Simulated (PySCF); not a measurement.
# monofluorogermane (GeH3F): NMR shifts and electronic excitations in gas and solvents

Aim: compute the NMR shifts and electronic excitations of monofluorogermane (GeH3F) (`[F][GeH3]`), and see what a dielectric continuum does where one was used.

Computed with PySCF 2.14.0, with density-fitted response routines of our own, on a single molecule, in the gas phase or a continuum. Atoms count from 0, in the outputs and in this text.

**Experimental background.**

NIST CCCBDB Release 22 (SRD 101), experimental dipoles reports, for the gas: dipole moment 2.33 D.

How close the calculation comes is told below.

## Step 1: The starting structure

5 atoms, charge 0, multiplicity 1; geometry from: GFN2-xTB. The atoms were then displaced at random by about 0.01 Å, so the start is not that level's minimum.

Bonds of the start (Å): F0–Ge1 1.76, Ge1–H2 1.49, Ge1–H3 1.50, Ge1–H4 1.50.

## Step 2: Optimising the geometry at PBE0-D3(BJ)/def2-TZVP

The job: settings as JSON, then the geometry in Å.

```
{"job": {"xc": "PBE0", "basis": "def2-TZVP", "d3": "d3bj", "grid": 2, "shake": 0.01, "kind": "geom"}, "charge": 0, "multiplicity": 1}
F      1.593750    -0.145090     0.248070
Ge    -0.140830     0.006520    -0.027330
H     -0.745140    -0.444230     1.261000
H     -0.295570     1.462660    -0.331260
H     -0.378640    -0.913840    -1.188370
```

Started as:

```bash
OMP_NUM_THREADS=1 python probes_run.py task.json out
```

One launch serves the whole session: the jobs run in the order shown.

The log of the run:

```text
step   0  E = -2178.35317524  max force = 0.026519
step   1  E = -2178.35538326  max force = 0.009988
step   2  E = -2178.35559827  max force = 0.001361
step   3  E = -2178.35560383  max force = 0.000168
optimisation converged
```

It took 10 s on 1 thread of Arm Neoverse V1, shared host; peak memory 0.39 GiB.

Along the way:

| step | energy from step 0 (eV) | largest force component (eV/Å) |
| --- | --- | --- |
| 0 | 0.0000 | 1.3637 |
| 1 | -0.0601 | 0.5136 |
| 2 | -0.0659 | 0.0700 |
| 3 | -0.0661 | 0.0086 |

Distances of close pairs at the start and the end, largest changes first:

| bond | before (Å) | after (Å) | change (Å) |
| --- | --- | --- | --- |
| Ge1–H2 | 1.493 | 1.533 | +0.040 |
| Ge1–H3 | 1.496 | 1.533 | +0.038 |
| Ge1–H4 | 1.501 | 1.533 | +0.033 |
| F0–Ge1 | 1.763 | 1.742 | -0.021 |

The next job starts from the end point, and lists it.

| at the end point | value |
| --- | --- |
| point group (found at 0.08 Å tolerance) | C3v |
| rotational constants (GHz, main isotopes) | 77.183, 9.922, 9.921 |
| dipole moment (D) | 2.12 |

## Step 3: Nuclear shieldings: PBE0/pcSseg-2

The job: settings as JSON, then the geometry in Å.

```
{"job": {"kind": "nmr", "xc": "PBE0", "basis": "pcSseg-2"}, "charge": 0, "multiplicity": 1}
F      1.889066     0.169852     0.027549
Ge     0.185799     0.389645    -0.263134
H     -0.529546    -0.036892     1.024065
H     -0.007923     1.878121    -0.574946
H     -0.166244    -0.509644    -1.453865
```

With the program's defaults for keys left out, this is: GIAO PBE0/pcSseg-2 NMR shielding, non-relativistic, gas phase.

The log of the run:

```text
coarse grid: 20136 points
cycle   1  E = -2178.2940967324  dE = -7.429e-01  |g| = 1.171e+00  |ddm| = 1.490e+00
cycle   2  E = -2178.0956329678  dE =  1.985e-01  |g| = 1.682e+00  |ddm| = 8.565e-01
cycle   3  E = -2178.3863278877  dE = -2.907e-01  |g| = 2.377e-01  |ddm| = 6.353e-01
cycle   4  E = -2178.3938949356  dE = -7.567e-03  |g| = 8.784e-02  |ddm| = 1.092e-01
cycle   5  E = -2178.3945717373  dE = -6.768e-04  |g| = 4.447e-03  |ddm| = 2.548e-02
cycle   6  E = -2178.3945729590  dE = -1.222e-06  |g| = 6.882e-04  |ddm| = 1.761e-03
final grid: 40760 points
cycle   7  E = -2178.3945688575  dE =  5.096e-08  |g| = 1.092e-03  |ddm| = 8.540e-04
cycle   8  E = -2178.3945685623  dE =  2.951e-07  |g| = 1.810e-03  |ddm| = 1.058e-03
cycle   9  E = -2178.3945690327  dE = -4.704e-07  |g| = 5.902e-05  |ddm| = 6.494e-04
cycle  10  E = -2178.3945690330  dE = -3.151e-10  |g| = 1.057e-05  |ddm| = 2.535e-05
converged SCF energy = -2178.3945690330

GIAO shielding tensors (ppm)
atom      isotropic    diamagn.    paramagn.     s11        s22        s33       span
  0 F      450.448     468.524     -18.077    402.635    474.312    474.396     71.761
  1 Ge    1370.438    2753.483   -1383.046   1248.411   1248.585   1614.316    365.905
  2 H       25.860      27.734      -1.874     19.982     21.815     35.784     15.802
  3 H       25.861      27.437      -1.576     19.979     21.817     35.785     15.806
  4 H       25.860      27.608      -1.748     19.980     21.817     35.784     15.804
```

It took 6.8 s on 1 thread of Arm Neoverse V1, shared host; peak memory 0.58 GiB.

The references, computed at this level on geometries of the same kind, shield at (ppm): 1H TMS 31.52, 19F CFCl3 174.3, 73Ge GeMe4 1338. Their shielding less the atom's gives the shift. The references are single molecules in the gas phase, so shifts against H2O, NH3, PH3, H3PO4 or CFCl3 are not on the usual liquid scales and can be off by tens of ppm. Atoms listed in one row are averaged.

| atoms | environment | σ (ppm) | δ (ppm) |
| --- | --- | --- | --- |
| H2, H3, H4 | hydrogen on a germanium bonded to F | 25.86 | 5.66 |
| F0 | fluorine bonded to Ge | 450.4 | -276.1 |
| Ge1 | germanium bonded to F, 3 H | 1370 | -33 |

Charges from the same density, by scheme (e):

| atoms | Mulliken | IAO | Hirshfeld | ESP fit |
| --- | --- | --- | --- | --- |
| F0 | -0.46 | -0.54 | -0.26 | -0.31 |
| Ge1 | 0.70 | 0.83 | 0.43 | 0.50 |

Mayer bond orders: F0–Ge1 0.85.

## Step 4: NMR shieldings: KT3/pcSseg-2

The job: settings as JSON, then the geometry in Å.

```
{"job": {"kind": "nmr", "xc": "KT3", "basis": "pcSseg-2", "pop": false}, "charge": 0, "multiplicity": 1}
F      1.889066     0.169852     0.027549
Ge     0.185799     0.389645    -0.263134
H     -0.529546    -0.036892     1.024065
H     -0.007923     1.878121    -0.574946
H     -0.166244    -0.509644    -1.453865
```

Level: GIAO KT3/pcSseg-2 NMR shielding, non-relativistic, gas phase.

The log of the run:

```text
coarse grid: 20136 points
cycle   1  E = -2187.8260062902  dE = -6.573e-01  |g| = 9.417e-01  |ddm| = 1.502e+00
cycle   2  E = -2187.0749954903  dE =  7.510e-01  |g| = 2.284e+00  |ddm| = 1.622e+00
cycle   3  E = -2187.9215494029  dE = -8.466e-01  |g| = 2.254e-01  |ddm| = 1.440e+00
cycle   4  E = -2187.9282051865  dE = -6.656e-03  |g| = 1.544e-01  |ddm| = 1.688e-01
cycle   5  E = -2187.9301636848  dE = -1.958e-03  |g| = 1.905e-02  |ddm| = 4.593e-02
cycle   6  E = -2187.9302257555  dE = -6.207e-05  |g| = 2.907e-03  |ddm| = 1.048e-02
cycle   7  E = -2187.9302273512  dE = -1.596e-06  |g| = 8.591e-04  |ddm| = 2.213e-03
final grid: 40760 points
cycle   8  E = -2187.9302411919  dE =  1.399e-07  |g| = 1.594e-03  |ddm| = 1.611e-03
cycle   9  E = -2187.9302400444  dE =  1.148e-06  |g| = 3.187e-03  |ddm| = 2.253e-03
cycle  10  E = -2187.9302415822  dE = -1.538e-06  |g| = 3.472e-04  |ddm| = 1.429e-03
cycle  11  E = -2187.9302415961  dE = -1.395e-08  |g| = 5.673e-05  |ddm| = 1.492e-04
cycle  12  E = -2187.9302415966  dE = -5.070e-10  |g| = 2.547e-06  |ddm| = 3.430e-05
converged SCF energy = -2187.9302415966

GIAO shielding tensors (ppm)
atom      isotropic    diamagn.    paramagn.     s11        s22        s33       span
  0 F      433.221     471.086     -37.865    396.084    451.742    451.836     55.752
  1 Ge    1379.447    2757.934   -1378.487   1258.186   1258.364   1621.791    363.605
  2 H       26.064      28.150      -2.086     20.271     22.109     35.812     15.541
  3 H       26.064      27.833      -1.769     20.268     22.112     35.813     15.545
  4 H       26.064      28.015      -1.952     20.268     22.111     35.812     15.543
```

Run time: 8 s. Hardware: 1 thread of Arm Neoverse V1, shared host; peak memory 0.58 GiB.

This run: δ F0 -287.7, Ge1 -44, H2 5.57 ppm (means over like atoms).

## Step 5: Nuclear shieldings: wB97X-D/pcSseg-2

The job: settings as JSON, then the geometry in Å.

```
{"job": {"kind": "nmr", "xc": "wB97X-D", "basis": "pcSseg-2", "pop": false}, "charge": 0, "multiplicity": 1}
F      1.889066     0.169852     0.027549
Ge     0.185799     0.389645    -0.263134
H     -0.529546    -0.036892     1.024065
H     -0.007923     1.878121    -0.574946
H     -0.166244    -0.509644    -1.453865
```

Method: GIAO wB97X-D/pcSseg-2 NMR shielding, non-relativistic, gas phase.

The log of the run:

```text
coarse grid: 20136 points
cycle   1  E = -2178.6941782336  dE = -8.185e-01  |g| = 1.160e+00  |ddm| = 1.465e+00
cycle   2  E = -2178.6197075053  dE =  7.447e-02  |g| = 1.412e+00  |ddm| = 7.134e-01
cycle   3  E = -2178.7998813525  dE = -1.802e-01  |g| = 1.006e-01  |ddm| = 4.199e-01
cycle   4  E = -2178.8010378958  dE = -1.157e-03  |g| = 5.168e-02  |ddm| = 4.954e-02
cycle   5  E = -2178.8012874381  dE = -2.495e-04  |g| = 3.802e-03  |ddm| = 1.499e-02
cycle   6  E = -2178.8012912246  dE = -3.787e-06  |g| = 1.117e-03  |ddm| = 4.968e-03
final grid: 40760 points
cycle   7  E = -2178.8012051779  dE = -6.617e-07  |g| = 8.366e-04  |ddm| = 1.643e-03
cycle   8  E = -2178.8012051862  dE = -8.283e-09  |g| = 9.924e-04  |ddm| = 5.210e-04
cycle   9  E = -2178.8012052381  dE = -5.193e-08  |g| = 4.740e-05  |ddm| = 2.102e-04
cycle  10  E = -2178.8012052388  dE = -6.403e-10  |g| = 2.143e-05  |ddm| = 5.589e-05
converged SCF energy = -2178.8012052388

GIAO shielding tensors (ppm)
atom      isotropic    diamagn.    paramagn.     s11        s22        s33       span
  0 F      451.243     467.665     -16.422    403.323    475.181    475.225     71.901
  1 Ge    1363.345    2753.888   -1390.543   1241.771   1242.118   1606.145    364.374
  2 H       26.029      27.843      -1.814     20.181     21.951     35.955     15.774
  3 H       26.030      27.534      -1.504     20.178     21.955     35.957     15.779
  4 H       26.029      27.712      -1.683     20.178     21.953     35.955     15.777
```

It took 6.8 s on 1 thread of Arm Neoverse V1, shared host; peak memory 0.63 GiB.

In short: δ F0 -266.3, Ge1 -33, H2 5.60 ppm (means over like atoms).

## Step 6: NMR shieldings: B97-2/pcSseg-2

The job: settings as JSON, then the geometry in Å.

```
{"job": {"kind": "nmr", "xc": "B97-2", "basis": "pcSseg-2", "pop": false}, "charge": 0, "multiplicity": 1}
F      1.889066     0.169852     0.027549
Ge     0.185799     0.389645    -0.263134
H     -0.529546    -0.036892     1.024065
H     -0.007923     1.878121    -0.574946
H     -0.166244    -0.509644    -1.453865
```

With the program's defaults for keys left out, this is: GIAO B97-2/pcSseg-2 NMR shielding, non-relativistic, gas phase.

The log of the run:

```text
coarse grid: 20136 points
cycle   1  E = -2179.1768654297  dE = -7.374e-01  |g| = 1.065e+00  |ddm| = 1.486e+00
cycle   2  E = -2178.9499980089  dE =  2.269e-01  |g| = 1.637e+00  |ddm| = 8.868e-01
cycle   3  E = -2179.2626433927  dE = -3.126e-01  |g| = 2.268e-01  |ddm| = 6.773e-01
cycle   4  E = -2179.2695940173  dE = -6.951e-03  |g| = 9.296e-02  |ddm| = 1.087e-01
cycle   5  E = -2179.2702940304  dE = -7.000e-04  |g| = 5.157e-03  |ddm| = 2.614e-02
cycle   6  E = -2179.2702954856  dE = -1.455e-06  |g| = 8.824e-04  |ddm| = 1.839e-03
final grid: 40760 points
cycle   7  E = -2179.2703065976  dE =  8.522e-08  |g| = 1.393e-03  |ddm| = 1.090e-03
cycle   8  E = -2179.2703061028  dE =  4.948e-07  |g| = 2.358e-03  |ddm| = 1.381e-03
cycle   9  E = -2179.2703068791  dE = -7.763e-07  |g| = 7.351e-05  |ddm| = 8.438e-04
cycle  10  E = -2179.2703068800  dE = -9.477e-10  |g| = 1.283e-05  |ddm| = 5.542e-05
converged SCF energy = -2179.2703068800

GIAO shielding tensors (ppm)
atom      isotropic    diamagn.    paramagn.     s11        s22        s33       span
  0 F      445.783     468.979     -23.196    403.573    466.847    466.929     63.357
  1 Ge    1369.599    2754.597   -1384.998   1252.420   1252.593   1603.786    351.366
  2 H       26.027      27.911      -1.884     20.184     21.994     35.902     15.718
  3 H       26.027      27.594      -1.567     20.182     21.997     35.903     15.722
  4 H       26.027      27.777      -1.750     20.182     21.997     35.902     15.720
```

It took 5 s on 1 thread of Arm Neoverse V1, shared host; peak memory 0.63 GiB.

In short: δ F0 -269.8, Ge1 -41, H2 5.61 ppm (means over like atoms).

## Step 7: Nuclear shieldings: WP04/pcSseg-2 in chloroform

The job: settings as JSON, then the geometry in Å.

```
{"job": {"kind": "nmr", "xc": "WP04", "basis": "pcSseg-2", "pop": false, "solvent": "chloroform"}, "charge": 0, "multiplicity": 1}
F      1.889066     0.169852     0.027549
Ge     0.185799     0.389645    -0.263134
H     -0.529546    -0.036892     1.024065
H     -0.007923     1.878121    -0.574946
H     -0.166244    -0.509644    -1.453865
```

Level: GIAO WP04/pcSseg-2 NMR shielding, non-relativistic, IEF-PCM chloroform.

The log of the run:

```text
coarse grid: 20136 points
cycle   1  E = -2191.6466557065  dE = -6.789e-01  |g| = 9.927e-01  |ddm| = 1.488e+00
cycle   2  E = -2191.1796143773  dE =  4.670e-01  |g| = 1.951e+00  |ddm| = 1.127e+00
cycle   3  E = -2191.7699430164  dE = -5.903e-01  |g| = 1.197e-01  |ddm| = 8.890e-01
cycle   4  E = -2191.7725303083  dE = -2.587e-03  |g| = 2.003e-02  |ddm| = 6.958e-02
cycle   5  E = -2191.7725799727  dE = -4.966e-05  |g| = 1.252e-02  |ddm| = 1.356e-02
cycle   6  E = -2191.7725898918  dE = -9.919e-06  |g| = 2.181e-03  |ddm| = 3.473e-03
final grid: 40760 points
cycle   7  E = -2191.7725983400  dE =  4.281e-07  |g| = 2.909e-03  |ddm| = 2.347e-03
cycle   8  E = -2191.7725960844  dE =  2.256e-06  |g| = 4.926e-03  |ddm| = 2.816e-03
cycle   9  E = -2191.7725995326  dE = -3.448e-06  |g| = 3.598e-04  |ddm| = 1.756e-03
cycle  10  E = -2191.7725995446  dE = -1.191e-08  |g| = 4.435e-05  |ddm| = 1.466e-04
cycle  11  E = -2191.7725995447  dE = -1.751e-10  |g| = 2.063e-06  |ddm| = 1.956e-05
converged SCF energy = -2191.7725995447

GIAO shielding tensors (ppm)
atom      isotropic    diamagn.    paramagn.     s11        s22        s33       span
  0 F      438.443     473.783     -35.341    415.447    449.910    449.971     34.524
  1 Ge    1335.606    2759.353   -1423.746   1238.724   1238.921   1529.174    290.449
  2 H       26.707      28.457      -1.749     20.984     22.663     36.475     15.491
  3 H       26.708      28.084      -1.375     20.982     22.667     36.476     15.495
  4 H       26.708      28.299      -1.591     20.982     22.667     36.475     15.493
```

Wall time 5.4 s (1 thread of Arm Neoverse V1, shared host); peak memory 0.64 GiB.

Key values: δ F0 -259.5, Ge1 -55, H2 5.16 ppm (means over like atoms).

## Step 8: Nuclear shieldings: wB97X-D/pcSseg-2 in chloroform

The job: settings as JSON, then the geometry in Å.

```
{"job": {"kind": "nmr", "xc": "wB97X-D", "basis": "pcSseg-2", "pop": false, "solvent": "chloroform"}, "charge": 0, "multiplicity": 1}
F      1.889066     0.169852     0.027549
Ge     0.185799     0.389645    -0.263134
H     -0.529546    -0.036892     1.024065
H     -0.007923     1.878121    -0.574946
H     -0.166244    -0.509644    -1.453865
```

With the program's defaults for keys left out, this is: GIAO wB97X-D/pcSseg-2 NMR shielding, non-relativistic, IEF-PCM chloroform.

The log of the run:

```text
coarse grid: 20136 points
cycle   1  E = -2178.7012821856  dE = -8.254e-01  |g| = 1.155e+00  |ddm| = 1.464e+00
cycle   2  E = -2178.6392618322  dE =  6.202e-02  |g| = 1.376e+00  |ddm| = 6.760e-01
cycle   3  E = -2178.8033836871  dE = -1.641e-01  |g| = 8.751e-02  |ddm| = 3.896e-01
cycle   4  E = -2178.8042493906  dE = -8.657e-04  |g| = 4.325e-02  |ddm| = 4.368e-02
cycle   5  E = -2178.8044269870  dE = -1.776e-04  |g| = 3.705e-03  |ddm| = 1.261e-02
cycle   6  E = -2178.8044307295  dE = -3.743e-06  |g| = 1.128e-03  |ddm| = 4.816e-03
final grid: 40760 points
cycle   7  E = -2178.8043432606  dE = -6.619e-07  |g| = 8.156e-04  |ddm| = 1.632e-03
cycle   8  E = -2178.8043432700  dE = -9.389e-09  |g| = 9.607e-04  |ddm| = 5.003e-04
cycle   9  E = -2178.8043433177  dE = -4.775e-08  |g| = 4.519e-05  |ddm| = 2.012e-04
cycle  10  E = -2178.8043433184  dE = -6.471e-10  |g| = 1.943e-05  |ddm| = 5.831e-05
converged SCF energy = -2178.8043433184

GIAO shielding tensors (ppm)
atom      isotropic    diamagn.    paramagn.     s11        s22        s33       span
  0 F      455.799     468.948     -13.149    408.019    479.677    479.702     71.684
  1 Ge    1354.920    2753.860   -1398.939   1232.069   1232.456   1600.236    368.168
  2 H       25.929      27.688      -1.758     20.085     21.859     35.844     15.759
  3 H       25.931      27.391      -1.460     20.083     21.864     35.847     15.763
  4 H       25.930      27.563      -1.633     20.083     21.863     35.845     15.761
```

Run time: 6.9 s. Hardware: 1 thread of Arm Neoverse V1, shared host; peak memory 0.64 GiB.

Key values: δ F0 -268.6, Ge1 -25, H2 5.68 ppm (means over like atoms).

## Step 9: TDDFT and polarisability: PBE0/aug-cc-pVTZ

The job: settings as JSON, then the geometry in Å.

```
{"job": {"kind": "uv", "xc": "PBE0", "basis": "aug-cc-pVTZ", "ip": false, "dynamic": true}, "charge": 0, "multiplicity": 1}
F      1.889066     0.169852     0.027549
Ge     0.185799     0.389645    -0.263134
H     -0.529546    -0.036892     1.024065
H     -0.007923     1.878121    -0.574946
H     -0.166244    -0.509644    -1.453865
```

Level: TDDFT PBE0/aug-cc-pVTZ, vertical, gas phase, core orbitals frozen in the response.

The log of the run:

```text
coarse grid: 20136 points
cycle   1  E = -2178.3145711911  dE = -6.393e-01  |g| = 7.286e-01  |ddm| = 4.169e+00
cycle   2  E = -2178.1528977169  dE =  1.617e-01  |g| = 1.268e+00  |ddm| = 1.896e+00
cycle   3  E = -2178.3873331734  dE = -2.344e-01  |g| = 1.341e-01  |ddm| = 1.258e+00
cycle   4  E = -2178.3894717097  dE = -2.139e-03  |g| = 2.322e-02  |ddm| = 1.825e-01
cycle   5  E = -2178.3895300937  dE = -5.838e-05  |g| = 2.528e-03  |ddm| = 2.709e-02
cycle   6  E = -2178.3895312891  dE = -1.195e-06  |g| = 2.248e-04  |ddm| = 3.330e-03
final grid: 40760 points
cycle   7  E = -2178.3894216564  dE = -4.967e-08  |g| = 2.893e-04  |ddm| = 2.150e-03
cycle   8  E = -2178.3894216444  dE =  1.203e-08  |g| = 4.197e-04  |ddm| = 7.081e-04
cycle   9  E = -2178.3894216672  dE = -2.275e-08  |g| = 4.608e-05  |ddm| = 4.269e-04
cycle  10  E = -2178.3894216675  dE = -2.792e-10  |g| = 5.276e-06  |ddm| = 5.507e-05
converged SCF energy = -2178.3894216675

Static polarisability (au): isotropic 32.443, principal 30.914 33.206 33.210

Singlet excitations
state   eV       nm        f      main configurations
  1   7.6019    163.1   0.00002   H->L 0.97
  2   7.6025    163.1   0.00002   H-1->L 0.97
  3   8.4584    146.6   0.13000   H->L+1 0.97
  4   8.4591    146.6   0.13002   H-1->L+1 0.97
  5   9.1250    135.9   0.00000   H-1->L+2 0.31, H->L+3 0.31, H->L+5 0.16
  6   9.4721    130.9   0.00082   H->L+2 0.44, H-1->L+3 0.32, H->L+4 0.10
  7   9.4774    130.8   0.03472   H-1->L+2 0.20, H-2->L 0.20, H->L+3 0.20
  8   9.4778    130.8   0.03471   H-1->L+3 0.24, H-3->L 0.20, H->L+2 0.17
  9   9.6154    128.9   0.01649   H->L+5 0.17, H-1->L+4 0.16, H-2->L 0.14
 10   9.6155    128.9   0.01669   H->L+4 0.17, H-1->L+5 0.16, H-3->L 0.14

Triplet excitations (Tamm-Dancoff, eV): 7.1469 7.1477 7.7651 7.7656
```

Run time: 11 s. Hardware: 1 thread of Arm Neoverse V1, shared host; peak memory 0.76 GiB.

The orbitals next to the gap, with their largest atomic shares:

| orbital | eV | atoms |
| --- | --- | --- |
| HOMO−3 | -11.81 | F0 71 %, Ge1 14 %, H3 8 % |
| HOMO−2 | -11.81 | F0 71 %, Ge1 14 %, H2 8 % |
| HOMO−1 | -9.72 | Ge1 30 %, H3 27 %, F0 23 % |
| HOMO | -9.72 | Ge1 30 %, H2 28 %, F0 23 % |
| LUMO | -0.58 | Ge1 61 %, H2 10 %, H4 10 % |
| LUMO+1 | -0.19 | H2 28 %, H4 28 %, H3 28 % |
| LUMO+2 | 0.70 | Ge1 84 %, H3 5 %, H4 4 % |

With each of the 10 states as a Gaussian band of 0.4 eV half-width at 1/e, the curve within the window shown has maxima at 147 nm (ε 10,000), 130 nm (ε 4,100) L/(mol cm). Beyond the last state computed it falls off for lack of states. The curve at chosen wavelengths:

(nm, ε (L/mol/cm)): (125, 1623), (127, 2912), (129, 3903), (131, 4018), (133, 3312), (135, 2460), (137, 2281), (140, 4262), (142, 6770), (144, 9195), (146, 10472), (148, 10078), (150, 8294), (152, 5907), (154, 3683), (156, 2032), (158, 1001), (160, 445), (162, 181), (165, 41), (167, 14), (169, 5), (171, 2), (173, 1), (175, 0), (177, 0)

Ground-state properties from the same run:

| property | computed | measured |
| --- | --- | --- |
| dipole moment (D) | 2.18 | 2.33 |
| polarisability (Å³) | 4.81 | – |
| HOMO–LUMO gap (eV) | 9.14 | – |
| −ε(HOMO) (eV) | 9.72 | – |
| C6 with itself (au) | 399 | – |

Measured: gas; NIST CCCBDB Release 22 (SRD 101), experimental dipoles.

[end of part 1 of 2]
